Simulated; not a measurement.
# W: a trial structure relaxed

The task: take a trial cell of W to zero force and stress.

Method: DFT PBE, scalar-relativistic, plane waves, PAW.

## Step 1: Starting point

The structure is tetragonal, space group P4_2/mbc (No. 135). The conventional cell has a = 5.326 Å, b = 5.326 Å, c = 4.612 Å, α = 90.00°, β = 90.00°, γ = 90.00°. W (site symmetry m) has 10 W at 2.66 to 2.99 Å in its first shell of neighbours.

Coordinates:

```
CELL_PARAMETERS angstrom
5.32577 0.00000 0.00000
0.00000 5.32577 0.00000
0.00000 0.00000 4.61201
ATOMIC_POSITIONS crystal
W 0.44014 0.74628 0.00000
W 0.55986 0.25372 0.00000
W 0.74628 0.55986 0.50000
W 0.25372 0.44014 0.50000
W 0.94014 0.75372 0.00000
W 0.05986 0.24628 0.00000
W 0.75372 0.05986 0.50000
W 0.24628 0.94014 0.50000
```

A structure generator made this guess: one element on all sites of the Cs type (P4_2/mbc, No. 135). The dimensions are guesses.

## Step 2: The guess as it stands, on a coarse mesh

input.yaml reads:

```yaml
crystal:
  lattice:
    - [5.32576974, 0.0, 0.0]
    - [0.0, 5.32576974, 0.0]
    - [0.0, 0.0, 4.61200617]
  atoms:
    - { symbol: W, position: [0.44013903, 0.74627578, 0.0] }
    - { symbol: W, position: [0.55986097, 0.25372422, 0.0] }
    - { symbol: W, position: [0.74627578, 0.55986097, 0.5] }
    - { symbol: W, position: [0.25372422, 0.44013903, 0.5] }
    - { symbol: W, position: [0.94013903, 0.75372422, 0.0] }
    - { symbol: W, position: [0.05986097, 0.24627578, 0.0] }
    - { symbol: W, position: [0.75372422, 0.05986097, 0.5] }
    - { symbol: W, position: [0.24627578, 0.94013903, 0.5] }
basis:
  ecutwfc: 420
kpoints:
  mp_grid: { grid: [4, 4, 4] }
hamiltonian:
  xc: pbe
scf:
  occupations: { method: gaussian, width: 0.1 }
  lower_state_search: "off"
output:
  forces: true
  stress: true
  eigenvalues: true
```

Started as:

```console
dft run input.yaml --threads 1 --pin off --max-ram 2560MiB --backend cpu --events-out ev --progress --plain --runs-dir out
```

What it wrote, cut to the lines that bear on the results:

```text
[...]
SCF converged after 6 iterations
Free energy (F): -83075.968866 eV
[...]
E sigma→0 (E₀):  -83075.951432 eV
Entropy (-TS):   -0.034867 eV (-4.358 meV/atom)
Fermi energy:    21.710035 eV
[...]
--- Forces (eV/Å), atoms counted from 1 ---
  atom   1  W      0.08498635     0.81051535     0.00000000
  atom   2  W     -0.08498635    -0.81051535    -0.00000000
  atom   3  W      0.81051535    -0.08498635     0.00000000
  atom   4  W     -0.81051535     0.08498635    -0.00000000
  atom   5  W      0.08498635    -0.81051535     0.00000000
  atom   6  W     -0.08498635     0.81051535    -0.00000000
  atom   7  W     -0.81051535    -0.08498635    -0.00000000
  atom   8  W      0.81051535     0.08498635     0.00000000
[...]
--- Stress (GPa, compression-positive) ---
        3.045433       0.000000      -0.000000
        0.000000       3.045433       0.000000
       -0.000000       0.000000       2.023985
  P = ⅓ Tr σ = 2.7050 GPa (27.050 kbar)
--- Band table (eV; the first three rows and the last of 18) ---
[...]
```

Wall time 6.7 s (1 thread of Intel Xeon at 2.70GHz, shared host); peak memory 0.44 GiB.

The probe gives pressure 2.7 GPa, largest force 0.81 eV/Å, gap on this mesh none (metal). A cheap, loose relaxation comes first.

(Continued in part 2 of 4.)
